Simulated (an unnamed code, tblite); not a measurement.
# The cluster Si2N4: spin states and exact exchange

Is the singlet the ground state of the cluster Si2N4? Other spin states are computed and compared level by level.

The runs use the unnamed code, Gaussian basis; as each input shows.

Levels to be run: triplet, at the geometry of the singlet (GFN1-xTB, GFN2-xTB, PBE0-D4/def2-TZVP, PBE-D4/def2-TZVP, r2SCAN-D4/def2-TZVP); the singlet's energies come from earlier runs.

2 further runs of the same task are left out: 2 set aside as unsound or not needed.

### Step 1. The geometry

The singlet was relaxed beforehand with r2SCAN-D4/def2-SVP. At that level it is the lowest of the isomers that a small search found.

6 atoms, charge 0, spin multiplicity 1.

Bond lengths: Si1–N3 1.656 Å, Si1–N4 2.073 Å, Si2–N3 1.656 Å, Si2–N6 2.073 Å, N4–N5 1.185 Å, N5–N6 1.185 Å. Angles: N3–Si1–N4 92.6°, N3–Si2–N6 92.6°, Si1–N3–Si2 150.9°, Si1–N4–N5 110.0°, N4–N5–N6 163.9°, Si2–N6–N5 110.0°.

Coordinates:

```mol
N4Si2
  3D, bonds by distance, orders not assigned

  6  6  0  0  0  0  0  0  0  0999 V2000
   -1.8443    0.2707   -0.2020 Si  0  0
    0.6303   -1.7644   -0.0740 Si  0  0
   -0.8666   -1.0662   -0.1969 N   0  0
   -0.2461    1.5553    0.1029 N   0  0
    0.7625    0.9381    0.1733 N   0  0
    1.5643    0.0665    0.1967 N   0  0
  1  3  8  0
  1  4  8  0
  2  3  8  0
  2  6  8  0
  4  5  8  0
  5  6  8  0
M  END
```

### Step 2. Triplet at the fixed geometry, GFN1-xTB

Tight binding, by tblite at 300 K electronic temperature and without a spin-polarisation term:

```python
tblite.interface.Calculator('GFN1-xTB', numbers, positions, charge=0, uhf=2).singlepoint()
```

Energy -442.9276 eV.

### Step 3. Triplet at the fixed geometry, GFN2-xTB

Tight binding, by tblite at 300 K electronic temperature and without a spin-polarisation term:

```python
tblite.interface.Calculator('GFN2-xTB', numbers, positions, charge=0, uhf=2).singlepoint()
```

Energy -407.9907 eV.

### Step 4. Triplet at the fixed geometry, PBE0-D4/def2-TZVP

File in.yaml:

```yaml
crystal:
  periodic: [false, false, false]
  atoms:
    - {symbol: Si, position_ang: [-1.844341, 0.270728, -0.201980]}
    - {symbol: Si, position_ang: [0.630308, -1.764400, -0.073950]}
    - {symbol: N, position_ang: [-0.866634, -1.066216, -0.196949]}
    - {symbol: N, position_ang: [-0.246096, 1.555330, 0.102892]}
    - {symbol: N, position_ang: [0.762473, 0.938083, 0.173292]}
    - {symbol: N, position_ang: [1.564291, 0.066475, 0.196704]}
basis:
  gaussian: {orbitals: def2-TZVP}
magnetization: {spin_polarized: true, initial_magnetization: 2}
hamiltonian: {xc: pbe0, dispersion: d4}
scf: {omitted_lower_state_checks: [starts]}
output: {orbitals: {seedname: orbitals}}
```

Command:

```sh
$ dft run in.yaml --threads 4 --pin off --events-out ev --progress --plain --max-ram 3916MiB
```

What it wrote:

```text
Functional definition: PBE0
  name "PBE0"
  cite "Adamo & Barone, J. Chem. Phys. 110, 6158 (1999) doi:10.1063/1.478522"
  cite "Perdew, Burke & Ernzerhof, Phys. Rev. Lett. 77, 3865 (1996) doi:10.1103/PhysRevLett.77.3865"
  parent pbe
  parameter a = 0.25
  parameter kappa = 0.804
  parameter beta = 0.06672455060314922
  exchange = (1 - a)*pbe_x(kappa = kappa, mu = beta*pi^2/3) + a*exact_x
  correlation = pbe_c(beta = beta)
these checks for a lower state are left out or cut short: starts
1156 factors; their error is unknown
mean field evaluation 1: about -21682.8269 eV, gradient 6.0e1 eV
mean field evaluation 2: about -21596.5955 eV, gradient 1.3e2 eV
mean field evaluation 4: about -21698.2784 eV, gradient 1.4e1 eV
mean field evaluation 8: about -21698.9965 eV, gradient 4.2e-1 eV
mean field evaluation 16: about -21699.5996 eV, gradient 1.3e0 eV
mean field evaluation 32: about -21699.9803 eV, gradient 3.7e-5 eV
mean field -21699.98032667 eV, -797.4595682300 hartree, gradient 1.2e-5 eV, S^2 2.031009; 0 other end points of the search recorded, 0 dependent functions left out
reference -21699.98035420 eV, -797.4595692417 hartree; 29, 27 occupied and 169, 171 virtual orbitals, 1156 factors
Total energy: -21700.20926139 eV, -797.4679814260 hartree
Checks for a lower state left out: starts
```

It took 17 s on 4 threads of Arm Neoverse V1, shared host; peak memory 0.92 GiB.

Report: HOMO -4.66 eV, LUMO -5.28 eV (over both spins; with the spin held, an empty level of the minority spin lies below the top filled one); ⟨S²⟩ 2.031 (pure: 2.00).

### Step 5. Triplet at the fixed geometry, PBE-D4/def2-TZVP

start.molden holds the orbitals of an earlier run on this state, given as this run's starting guess.

Changes to in.yaml since step 4:

```diff
@@ -10,5 +10,5 @@
 basis:
-  gaussian: {orbitals: def2-TZVP}
+  gaussian: {orbitals: def2-TZVP, initial_orbitals: start.molden}
 magnetization: {spin_polarized: true, initial_magnetization: 2}
-hamiltonian: {xc: pbe0, dispersion: d4}
+hamiltonian: {xc: pbe, dispersion: d4}
 scf: {omitted_lower_state_checks: [starts]}
```

Same command.

What it wrote:

```text
Functional definition: PBE
  name "PBE"
  cite "Perdew, Burke & Ernzerhof, Phys. Rev. Lett. 77, 3865 (1996) doi:10.1103/PhysRevLett.77.3865"
  parent pbe
  parameter kappa = 0.804
  parameter beta = 0.06672455060314922
  exchange = pbe_x(kappa = kappa, mu = beta*pi^2/3)
  correlation = pbe_c(beta = beta)
these checks for a lower state are left out or cut short: starts
1124 factors; their error is unknown
mean field evaluation 1: about -21699.5649 eV, gradient 8.6e0 eV
mean field evaluation 2: about -21699.7319 eV, gradient 3.1e-1 eV
mean field evaluation 4: about -21699.7438 eV, gradient 2.7e-1 eV
mean field evaluation 8: about -21699.7449 eV, gradient 1.5e-4 eV
mean field -21699.74489772 eV, -797.4509163759 hartree, gradient 2.1e-5 eV, S^2 2.016666; 0 other end points of the search recorded, 0 dependent functions left out
reference -21699.74493424 eV, -797.4509177180 hartree; 29, 27 occupied and 169, 171 virtual orbitals, 1124 factors
Total energy: -21700.01730586 eV, -797.4609271904 hartree
Checks for a lower state left out: starts
```

Run time: 4 s. Hardware: 4 threads of Arm Neoverse V1, shared host.

Report: HOMO -3.86 eV, LUMO -5.95 eV (over both spins; with the spin held, an empty level of the minority spin lies below the top filled one); ⟨S²⟩ 2.017 (pure: 2.00).

### Step 6. Triplet at the fixed geometry, r2SCAN-D4/def2-TZVP

Changes to in.yaml since step 5:

```diff
@@ -12,3 +12,3 @@
 magnetization: {spin_polarized: true, initial_magnetization: 2}
-hamiltonian: {xc: pbe, dispersion: d4}
+hamiltonian: {xc: r2scan, dispersion: d4}
 scf: {omitted_lower_state_checks: [starts]}
```

Same command.

What it wrote (excerpt; [...] marks lines left out):

```text
Functional definition: r2SCAN
  name "r2SCAN"
  cite "Furness, Kaplan, Ning, Perdew & Sun, J. Phys. Chem. Lett. 11, 8208 (2020) doi:10.1021/acs.jpclett.0c02405"
  cite "Furness, Kaplan, Ning, Perdew & Sun, J. Phys. Chem. Lett. 11, 9248 (2020) doi:10.1021/acs.jpclett.0c03077"
  parent r2scan
[...]
1124 factors; their error is unknown
[...]
mean field -21709.25482342 eV, -797.8003996994 hartree, gradient 8.0e-6 eV, S^2 2.037225; 0 other end points of the search recorded, 0 dependent functions left out
reference -21709.25483692 eV, -797.8004001952 hartree; 29, 27 occupied and 169, 171 virtual orbitals, 1124 factors
Total energy: -21709.31434356 eV, -797.8025870241 hartree
Checks for a lower state left out: starts
```

It took 29 s on 4 threads of Arm Neoverse V1, shared host; peak memory 0.57 GiB.

From the report: HOMO -4.10 eV, LUMO -5.86 eV (over both spins; with the spin held, an empty level of the minority spin lies below the top filled one); ⟨S²⟩ 2.037 (pure: 2.00).

### Step 7. Triplet less singlet, vertical

The singlet's energies are those of its earlier runs, whose logs aren't repeated here.

```tsv
level	triplet less singlet, vertical (kJ/mol)	time
GFN1-xTB	+274.9	-
GFN2-xTB	+221.4	-
PBE-D4/def2-TZVP	+242.2	5.8 s
r2SCAN-D4/def2-TZVP	+238.6	33 s
PBE0-D4/def2-TZVP	+265.8	20 s
```

Times add the two runs. Tight binding without a spin term can't rank spin states.

### Step 8. What came out

| quantity | value |
| --- | --- |
| triplet less singlet, vertical, functionals in def2-TZVP | +238.6 (r2SCAN-D4) to +265.8 kJ/mol (PBE0-D4) |

In words: All functionals put the triplet above the singlet, over a spread of 27.2 kJ/mol. The checks for a lower triplet were left out, so another state of that spin may lie lower. These are electronic energies, without zero-point motion, entropy or surroundings.
